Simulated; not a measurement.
**Si7Ge: energy over two strains**

How does the energy of Si₇Ge (P-43m, No. 215; 8 atoms in the cell) change over two coordinates at once? A grid of runs gives the map.

Computed with an electronic-structure code (DFT PBE, scalar-relativistic, plane waves, PAW, unless a step's input says otherwise).

2 further runs of the same task are left out: 2 set aside as unsound or not needed. Runs told in other sessions of the task aren't counted.

## (1) The structure to begin with

Symmetry: P-43m, No. 215, cubic system. The conventional cell has a = 5.500 Å, b = 5.500 Å, c = 5.500 Å, α = 90.00°, β = 90.00°, γ = 90.00°. Around Si (site symmetry 3m) lie 3 Si at 2.37 Å and 1 Ge at 2.41 Å. Si (site symmetry -42m) has 4 Si at 2.37 Å in its first shell of neighbours. Around Ge (site symmetry -43m) lie 4 Si at 2.41 Å.

Coordinates:

```
Si Ge
1.0
     5.50050    0.00000    0.00000
     0.00000    5.50050    0.00000
     0.00000    0.00000    5.50050
Si Ge
7 1
Direct
  0.25290 0.25290 0.25290
  0.00000 0.50000 0.50000
  0.50000 0.50000 0.00000
  0.50000 0.00000 0.50000
  0.74710 0.25290 0.74710
  0.74710 0.74710 0.25290
  0.25290 0.74710 0.74710
  0.00000 0.00000 0.00000
```

It goes back to an entry of the Materials Project, which need not be the stable form.

This cell was relaxed beforehand with the same method: volume 20.80 Å³/atom, gap on the mesh 0.42 eV.

## (2) Reference run

Contents of input.yaml:

```yaml
crystal:
  lattice:
    - [5.5004985677, 0.0, 0.0]
    - [0.0, 5.5004985677, 0.0]
    - [0.0, 0.0, 5.5004985677]
  atoms:
    - { symbol: Si, position: [0.2529043757, 0.2529043757, 0.2529043757] }
    - { symbol: Si, position: [0.0, 0.5, 0.5] }
    - { symbol: Si, position: [0.5, 0.5, 0.0] }
    - { symbol: Si, position: [0.5, 0.0, 0.5] }
    - { symbol: Si, position: [0.7470956243, 0.2529043757, 0.7470956243] }
    - { symbol: Si, position: [0.7470956243, 0.7470956243, 0.2529043757] }
    - { symbol: Si, position: [0.2529043757, 0.7470956243, 0.7470956243] }
    - { symbol: Ge, position: [0.0, 0.0, 0.0] }
basis:
  ecutwfc: 420
kpoints:
  mp_grid: { grid: [6, 6, 6] }
hamiltonian:
  xc: pbe
  pseudopotentials: { kind: paw, paw: { folder: soft_1 } }
scf:
  occupations: { method: gaussian, width: 0.05 }
output:
  forces: true
  stress: true
  eigenvalues: true
  write_density: true
  write_potential: true
  elf: true
  volumetric_format: npy
```

Started as:

```console
> dft run input.yaml --threads 2 --pin off --max-ram 4096MiB --backend cpu --events-out ev --progress --plain --runs-dir out
```

The log of the run (excerpt; [...] marks lines left out):

```text
Warning: RAYON_NUM_THREADS=2 ignored (pool sized by the plan → 2); use --threads N
[...]
Pseudopotentials: kind: paw
Pseudopotential: Si, paw, valence charge 4, recommended cutoff 420 eV (normal), <dir>
Pseudopotential: Ge, paw, valence charge 14, recommended cutoff 420 eV (normal), <dir>
Functional definition: PBE
[...]
Crystal: 8 atoms, lattice volume = 166.420 Å³
Basis set: ecut = 420 eV, 3239 PW (Γ), exchange–correlation on 80×80×80 points (8 copies of the dense FFT grid, shifted against one another)
Bands: 29, of which v1, the nominal top of the filled ones, is band 21 counted from 1 (20 counted from 0)
Symmetry: 24 space group operations
Space group: P-43m (ITA 215), of the structure as read, at distance tolerance 5.5e-5 Å
k-points: 20 of 216 (time reversal used)
[...]
SCF iter   1: F=—  HF=-8746.229271 eV  |F-HF|=—  |Δ(HF+E_count)|=         —  Δρ=4.40e-2  dr2=2.97e0  ethr=3.10e-3  ⟨swp⟩=8.3  Hψ=3331  notcnv=0
[...]
SCF iter   8: F=-8745.610316 eV  HF=-8745.610316 eV  |F-HF|=4.97e-9  |Δ(HF+E_count)|=   4.92e-7  Δρ=1.27e-6  dr2=2.46e-9  ethr=2.38e-10  ⟨swp⟩=7.0  Hψ=3643  notcnv=0
[...]
SCF converged after 8 iterations
Free energy (F): -8745.610316 eV
[...]
E sigma→0 (E₀):  -8745.610316 eV
Fermi energy:    6.509870 eV
[...]
--- Forces (eV/Å), atoms counted from 1 ---
  atom   1  Si     0.00317724     0.00317724     0.00317724
  atom   2  Si    -0.00000000    -0.00000000     0.00000000
  atom   3  Si    -0.00000000    -0.00000000     0.00000000
  atom   4  Si    -0.00000000     0.00000000     0.00000000
  atom   5  Si    -0.00317724     0.00317724    -0.00317724
  atom   6  Si    -0.00317724    -0.00317724     0.00317724
  atom   7  Si     0.00317724    -0.00317724    -0.00317724
  atom   8  Ge    -0.00000000     0.00000000     0.00000000
[...]
--- Stress (GPa, compression-positive) ---
        0.005205      -0.000000       0.000000
        0.000000       0.005205      -0.000000
       -0.000000      -0.000000       0.005205
  P = ⅓ Tr σ = 0.0052 GPa (0.052 kbar)
--- Band table (eV; the first three rows and the last of 20) ---
  k-point 0: bands = ["-17.8236", "-17.8236", "-17.8236", "-17.8010", "-17.8010", "-5.6230", "-2.0260", "-1.5095", "-1.5095", "-1.4774", "-1.4774", "-1.4774", "3.4455", "3.4455", "3.4455", "3.5071", "3.5071", "3.5071", "6.2969", "6.2969", "6.2969", "6.7165", "7.1051", "7.1051", "7.1051", [...]
[...]
```

Wall time 4.6 s (2 threads of Intel Xeon 6975P-C (Granite Rapids), shared host); peak memory 0.43 GiB.

Density in a lattice plane of the grid's cell (edges 5.50 and 5.50 Å, at 0.000 of the third edge), which holds Si and Ge.

Ten even steps from ' ' (0.02 e/Å³) to '@' (49.16 e/Å³):
```
++--                                          --
                                                
                                                
                                                
                                                
                                                
                                                
                                                
                                                
                                                
                                                
                                                
                                                
                                                
                                                
                                                
                                                
                                                
++--                                          --
@@**..                                      ..**
```
Columns run along the first of these edges and rows up along the second, over one cell in 24 and 20 even steps from the bottom left corner. Atoms in the plane (fractional): Si at (0.50, 0.50), Ge at (0.00, 0.00).

ELF in the same plane.

Ten even steps from '0' (0.01) to '9' (0.81):
```
222456531000000013565422
334567532100000123576543
556677642211111224677665
566776544333233344567766
555655556665556665555655
223344578888788887544332
111224689998789998642211
000124689976567998642100
000013678754445787631000
000013577645654677531000
000013678754445787631000
000124689976567998642100
111224689998789998642211
223344578888788887544332
555655556665556665555655
566776544333233344567766
556677642211111224677665
334567532100000123576543
222456531000000013565422
932455531000000013555423
```
Columns run along the first of these edges and rows up along the second, over one cell in 24 and 20 even steps from the bottom left corner. Atoms in the plane (fractional): Si at (0.50, 0.50), Ge at (0.00, 0.00).

Both are smooth fields of the valence electrons: close to the nuclei they are not physical.

The highest ELF values outside the cores: 0.95 on the Si–Si line, 1.0 Å from Si; 0.92 on the Si–Ge line, 1.0 Å from Si.

## (3) The grid

The energy is mapped over two homogeneous strains (x along [1 0 0], y along [0 1 0], z along [0 0 1] of the conventional cell).

First coordinate, engineering shear strain xz: 9 values from −22.0 %. Second coordinate, engineering shear strain yz: 9 values from −22.0 %.

Nothing else is relaxed (fractional coordinates fixed). Energies count from the relaxed crystal. Points are written as (first, second).

Of the runs on the grid, 8 are shown in the steps below; the others differ only in the two coordinates.

## (4) The run at (−11.0 %, −11.0 %)

input.yaml: that of step 2 with these lines changed.

```diff
@@ -2,5 +2,5 @@
   lattice:
-    - [5.5004985677, 0.0, 0.0]
-    - [0.0, 5.5004985677, 0.0]
-    - [0.0, 0.0, 5.5004985677]
+    - [5.5004985677, 0.0, -0.3025274212]
+    - [0.0, 5.5004985677, -0.3025274212]
+    - [-0.3025274212, -0.3025274212, 5.5004985677]
   atoms:
@@ -27,5 +27 @@
   eigenvalues: true
-  write_density: true
-  write_potential: true
-  elf: true
-  volumetric_format: npy
```

Started as:

```console
> dft run input.yaml --threads 2 --pin off --max-ram 4096MiB --backend cpu --events-out ev --progress --plain --runs-dir out
```

The log of the run (excerpt; [...] marks lines left out):

```text
Warning: RAYON_NUM_THREADS=2 ignored (pool sized by the plan → 2); use --threads N
[...]
[... 4 set-up lines as earlier in the session ...]
[...]
Crystal: 8 atoms, lattice volume = 165.413 Å³
Basis set: ecut = 420 eV, 3209 PW (Γ), exchange–correlation on 80×80×80 points (8 copies of the dense FFT grid, shifted against one another)
Bands: 29, of which v1, the nominal top of the filled ones, is band 21 counted from 1 (20 counted from 0)
Symmetry: 2 space group operations
Space group: Cm (ITA 8), of the structure as read, at distance tolerance 5.5e-5 Å
k-points: 68 of 216 (time reversal used)
[...]
SCF iter   1: F=—  HF=-8745.228323 eV  |F-HF|=—  |Δ(HF+E_count)|=         —  Δρ=4.60e-2  dr2=3.46e0  ethr=3.10e-3  ⟨swp⟩=9.1  Hψ=11902  notcnv=0
[...]
SCF converged after 8 iterations
Free energy (F): -8744.365297 eV
[...]
E sigma→0 (E₀):  -8744.365215 eV
Entropy (-TS):   -0.000165 eV (-0.021 meV/atom)
Fermi energy:    6.483650 eV
[...]
--- Forces (eV/Å), atoms counted from 1 ---
  atom   1  Si     1.10467630     1.10467630     0.61627412
  atom   2  Si    -1.07032849    -1.07504640    -0.55956464
  atom   3  Si    -1.07691682    -1.07691682    -0.62273814
  atom   4  Si    -1.07504640    -1.07032849    -0.55956464
  atom   5  Si     1.05990719     1.10357192     0.55120138
  atom   6  Si     1.07783046     1.07783046     0.60675406
  atom   7  Si     1.10357192     1.05990719     0.55120138
  atom   8  Ge    -1.12367022    -1.12367022    -0.58356530
[...]
--- Stress (GPa, compression-positive) ---
        2.638089       2.497141      10.961565
        2.497141       2.638089      10.961565
       10.961565      10.961565       3.016844
  P = ⅓ Tr σ = 2.7643 GPa (27.643 kbar)
--- Band table (eV; the first three rows and the last of 68) ---
[... band rows left out ...]
[...]
```

It took 8.1 s on 2 threads of Intel Xeon 6975P-C (Granite Rapids), shared host; peak memory 0.56 GiB.

That is 156 meV/atom from the zero.

## (5) Point (−11.0 %, 0.0 %)

input.yaml: that of step 4 with these lines changed.

```diff
@@ -3,4 +3,4 @@
     - [5.5004985677, 0.0, -0.3025274212]
-    - [0.0, 5.5004985677, -0.3025274212]
-    - [-0.3025274212, -0.3025274212, 5.5004985677]
+    - [0.0, 5.5004985677, 0.0]
+    - [-0.3025274212, 0.0, 5.5004985677]
   atoms:
```

Started as:

```console
> dft run input.yaml --threads 2 --pin off --max-ram 4096MiB --backend cpu --events-out ev --progress --plain --runs-dir out
```

The log of the run (excerpt; [...] marks lines left out):

```text
[...]
SCF converged after 8 iterations
Free energy (F): -8744.999408 eV
[...]
E sigma→0 (E₀):  -8744.999277 eV
Entropy (-TS):   -0.000261 eV (-0.033 meV/atom)
Fermi energy:    6.484522 eV
[...]
--- Forces (eV/Å), atoms counted from 1 ---
  atom   1  Si     0.02107422     1.00859412     0.02107422
  atom   2  Si    -0.00000000    -0.99762450    -0.00000000
  atom   3  Si    -0.00000000    -0.99762450    -0.00000000
  atom   4  Si    -0.00000000    -0.98420619    -0.00000000
  atom   5  Si    -0.02107422     1.00859412    -0.02107422
  atom   6  Si    -0.01149506     1.00185633     0.01149506
  atom   7  Si     0.01149506     1.00185633    -0.01149506
  atom   8  Ge     0.00000000    -1.04141344    -0.00000000
[...]
--- Stress (GPa, compression-positive) ---
        1.512916      -0.000000      10.692488
       -0.000000       1.056938      -0.000000
       10.692488      -0.000000       1.512916
  P = ⅓ Tr σ = 1.3609 GPa (13.609 kbar)
--- Band table (eV; the first three rows and the last of 52) ---
  k-point 0: bands = ["-17.8123", "-17.8090", "-17.8049", "-17.7831", "-17.7823", "-5.6447", "-2.2029", "-1.7487", "-1.4847", "-1.4626", "-1.4425", "-1.0900", "2.9806", "3.4881", "3.5116", "3.5259", "3.5483", "4.1074", "6.2287", "6.2502", "6.4813", "6.4877", "6.9228", "7.1077", "7.1522", [...]
[...]
```

Run time: 6.5 s. Hardware: 2 threads of Intel Xeon 6975P-C (Granite Rapids), shared host; peak memory 0.51 GiB.

That is 76 meV/atom from the zero.

## (6) Point (−16.5 %, 0.0 %)

input.yaml: that of step 5 with these lines changed.

```diff
@@ -2,5 +2,5 @@
   lattice:
-    - [5.5004985677, 0.0, -0.3025274212]
+    - [5.5004985677, 0.0, -0.4537911318]
     - [0.0, 5.5004985677, 0.0]
-    - [-0.3025274212, 0.0, 5.5004985677]
+    - [-0.4537911318, 0.0, 5.5004985677]
   atoms:
```

Started as:

```console
> dft run input.yaml --threads 2 --pin off --max-ram 4096MiB --backend cpu --events-out ev --progress --plain --runs-dir out
```

The log of the run (excerpt; [...] marks lines left out):

```text
[...]
SCF converged after 9 iterations
Free energy (F): -8744.223237 eV
[...]
E sigma→0 (E₀):  -8744.223040 eV
Entropy (-TS):   -0.000393 eV (-0.049 meV/atom)
Fermi energy:    6.494010 eV
[...]
--- Forces (eV/Å), atoms counted from 1 ---
  atom   1  Si     0.04097665     1.59165102     0.04097665
  atom   2  Si     0.00000000    -1.57915839     0.00000000
  atom   3  Si     0.00000000    -1.57915839     0.00000000
  atom   4  Si     0.00000000    -1.55094197     0.00000000
  atom   5  Si    -0.04097665     1.59165102    -0.04097665
  atom   6  Si    -0.02564103     1.58358348     0.02564103
  atom   7  Si     0.02564103     1.58358348    -0.02564103
  atom   8  Ge     0.00000000    -1.64121396     0.00000000
[...]
--- Stress (GPa, compression-positive) ---
        3.355372      -0.000000      16.152827
       -0.000000       2.407725       0.000000
       16.152827       0.000000       3.355372
  P = ⅓ Tr σ = 3.0395 GPa (30.395 kbar)
--- Band table (eV; the first three rows and the last of 52) ---
  k-point 0: bands = ["-17.8014", "-17.7952", "-17.7883", "-17.7664", "-17.7647", "-5.6743", "-2.4225", "-1.7647", "-1.4557", "-1.4385", "-1.4092", "-0.8979", "2.7742", "3.5417", "3.5614", "3.5809", "3.5988", "4.4826", "6.1440", "6.2624", "6.3105", "6.6374", "6.9296", "7.1229", "7.1964", [...]
[...]
```

It took 6.4 s on 2 threads of Intel Xeon 6975P-C (Granite Rapids), shared host; peak memory 0.51 GiB.

On the map this point reads 173 meV/atom.

## (7) Grid point (−5.5 %, 0.0 %)

input.yaml: that of step 6 with these lines changed.

```diff
@@ -2,5 +2,5 @@
   lattice:
-    - [5.5004985677, 0.0, -0.4537911318]
+    - [5.5004985677, 0.0, -0.1512637106]
     - [0.0, 5.5004985677, 0.0]
-    - [-0.4537911318, 0.0, 5.5004985677]
+    - [-0.1512637106, 0.0, 5.5004985677]
   atoms:
```

Started as:

```console
> dft run input.yaml --threads 2 --pin off --max-ram 4096MiB --backend cpu --events-out ev --progress --plain --runs-dir out
```

The log of the run (excerpt; [...] marks lines left out):

```text
[...]
SCF converged after 8 iterations
Free energy (F): -8745.458628 eV
[...]
E sigma→0 (E₀):  -8745.458628 eV
Entropy (-TS):   -0.000000 eV (-0.000 meV/atom)
Fermi energy:    6.510525 eV
[...]
--- Forces (eV/Å), atoms counted from 1 ---
  atom   1  Si     0.00844611     0.49272513     0.00844611
  atom   2  Si     0.00000000    -0.48507712    -0.00000000
  atom   3  Si     0.00000000    -0.48507712    -0.00000000
  atom   4  Si     0.00000000    -0.48026800    -0.00000000
  atom   5  Si    -0.00844611     0.49272513    -0.00844611
  atom   6  Si    -0.00361068     0.48644208     0.00361068
  atom   7  Si     0.00361068     0.48644208    -0.00361068
  atom   8  Ge     0.00000000    -0.50789796    -0.00000000
[...]
--- Stress (GPa, compression-positive) ---
        0.383823       0.000000       5.312591
        0.000000       0.266763      -0.000000
        5.312591      -0.000000       0.383823
  P = ⅓ Tr σ = 0.3448 GPa (3.448 kbar)
--- Band table (eV; the first three rows and the last of 52) ---
  k-point 0: bands = ["-17.8213", "-17.8197", "-17.8178", "-17.7962", "-17.7959", "-5.6283", "-2.0653", "-1.6624", "-1.5032", "-1.4761", "-1.4660", "-1.2919", "3.2111", "3.4562", "3.4812", "3.4932", "3.5174", "3.7749", "6.2597", "6.2798", "6.3688", "6.6523", "6.9661", "7.1007", "7.1220", [...]
[...]
```

Run time: 6.2 s. Hardware: 2 threads of Intel Xeon 6975P-C (Granite Rapids), shared host; peak memory 0.5 GiB.

That is 19 meV/atom from the zero.

## (8) The run at (−11.0 %, −5.5 %)

input.yaml: that of step 7 with these lines changed.

```diff
@@ -2,5 +2,5 @@
   lattice:
-    - [5.5004985677, 0.0, -0.1512637106]
-    - [0.0, 5.5004985677, 0.0]
-    - [-0.1512637106, 0.0, 5.5004985677]
+    - [5.5004985677, 0.0, -0.3025274212]
+    - [0.0, 5.5004985677, -0.1512637106]
+    - [-0.3025274212, -0.1512637106, 5.5004985677]
   atoms:
```

Started as:

```console
> dft run input.yaml --threads 2 --pin off --max-ram 4096MiB --backend cpu --events-out ev --progress --plain --runs-dir out
```

The log of the run (excerpt; [...] marks lines left out):

```text
Warning: RAYON_NUM_THREADS=2 ignored (pool sized by the plan → 2); use --threads N
[...]
[... 4 set-up lines as earlier in the session ...]
[...]
Crystal: 8 atoms, lattice volume = 165.791 Å³
Basis set: ecut = 420 eV, 3235 PW (Γ), exchange–correlation on 80×80×80 points (8 copies of the dense FFT grid, shifted against one another)
Bands: 29, of which v1, the nominal top of the filled ones, is band 21 counted from 1 (20 counted from 0)
Symmetry: 1 space group operations
Space group: P1 (ITA 1), of the structure as read, at distance tolerance 5.5e-5 Å
k-points: 112 of 216 (time reversal used)
[...]
SCF iter   1: F=—  HF=-8745.612099 eV  |F-HF|=—  |Δ(HF+E_count)|=         —  Δρ=4.52e-2  dr2=3.27e0  ethr=3.10e-3  ⟨swp⟩=9.1  Hψ=19517  notcnv=0  defer=2
[...]
SCF converged after 8 iterations
Free energy (F): -8744.841857 eV
[...]
E sigma→0 (E₀):  -8744.841733 eV
Entropy (-TS):   -0.000247 eV (-0.031 meV/atom)
Fermi energy:    6.483604 eV
[...]
--- Forces (eV/Å), atoms counted from 1 ---
  atom   1  Si     0.54958778     1.03256736     0.31498938
  atom   2  Si    -0.52369753    -1.01701242    -0.27976672
  atom   3  Si    -0.52581590    -1.01770174    -0.30942443
  atom   4  Si    -0.52434936    -1.00582175    -0.27955276
  atom   5  Si     0.50703344     1.03209794     0.26749367
  atom   6  Si     0.52123478     1.02347655     0.30390719
  atom   7  Si     0.54457528     1.01448749     0.27349717
  atom   8  Ge    -0.54855373    -1.06206233    -0.29114442
[...]
--- Stress (GPa, compression-positive) ---
        1.791541       1.235137      10.760592
        1.235137       1.453194       5.447684
       10.760592       5.447685       1.890006
  P = ⅓ Tr σ = 1.7116 GPa (17.116 kbar)
--- Band table (eV; the first three rows and the last of 112) ---
[... band rows left out ...]
[...]
```

It took 13 s on 2 threads of Intel Xeon 6975P-C (Granite Rapids), shared host; peak memory 0.69 GiB.

Energy on the map's scale: 96 meV/atom.

## (9) Grid point (−5.5 %, −5.5 %)

input.yaml: that of step 8 with these lines changed.

```diff
@@ -2,5 +2,5 @@
   lattice:
-    - [5.5004985677, 0.0, -0.3025274212]
+    - [5.5004985677, 0.0, -0.1512637106]
     - [0.0, 5.5004985677, -0.1512637106]
-    - [-0.3025274212, -0.1512637106, 5.5004985677]
+    - [-0.1512637106, -0.1512637106, 5.5004985677]
   atoms:
```

Started as:

```console
> dft run input.yaml --threads 2 --pin off --max-ram 4096MiB --backend cpu --events-out ev --progress --plain --runs-dir out
```

The log of the run (excerpt; [...] marks lines left out):

```text
Warning: RAYON_NUM_THREADS=2 ignored (pool sized by the plan → 2); use --threads N
[...]
[... 4 set-up lines as earlier in the session ...]
[...]
Crystal: 8 atoms, lattice volume = 166.169 Å³
Basis set: ecut = 420 eV, 3243 PW (Γ), exchange–correlation on 80×80×80 points (8 copies of the dense FFT grid, shifted against one another)
Bands: 29, of which v1, the nominal top of the filled ones, is band 21 counted from 1 (20 counted from 0)
[... 2 set-up lines as earlier in the session ...]
k-points: 68 of 216 (time reversal used)
[...]
SCF iter   1: F=—  HF=-8745.984147 eV  |F-HF|=—  |Δ(HF+E_count)|=         —  Δρ=4.44e-2  dr2=3.08e0  ethr=3.10e-3  ⟨swp⟩=9.0  Hψ=11606  notcnv=0
[...]
SCF converged after 8 iterations
Free energy (F): -8745.305463 eV
[...]
E sigma→0 (E₀):  -8745.305463 eV
Entropy (-TS):   -0.000001 eV (-0.000 meV/atom)
Fermi energy:    6.499083 eV
[...]
--- Forces (eV/Å), atoms counted from 1 ---
  atom   1  Si     0.50724874     0.50724874     0.15798823
  atom   2  Si    -0.49102871    -0.49479498    -0.14006913
  atom   3  Si    -0.49524358    -0.49524358    -0.15380506
  atom   4  Si    -0.49479498    -0.49102871    -0.14006913
  atom   5  Si     0.49024562     0.50445966     0.13587761
  atom   6  Si     0.49726934     0.49726934     0.14930085
  atom   7  Si     0.50445966     0.49024562     0.13587761
  atom   8  Ge    -0.51813937    -0.51813937    -0.14510203
[...]
--- Stress (GPa, compression-positive) ---
        0.649448       0.610423       5.346909
        0.610423       0.649448       5.346909
        5.346909       5.346909       0.762425
  P = ⅓ Tr σ = 0.6871 GPa (6.871 kbar)
--- Band table (eV; the first three rows and the last of 68) ---
[... band rows left out ...]
[...]
```

Run time: 8.6 s. Hardware: 2 threads of Intel Xeon 6975P-C (Granite Rapids), shared host; peak memory 0.55 GiB.

Energy on the map's scale: 38 meV/atom.

[end of part 1 of 2]
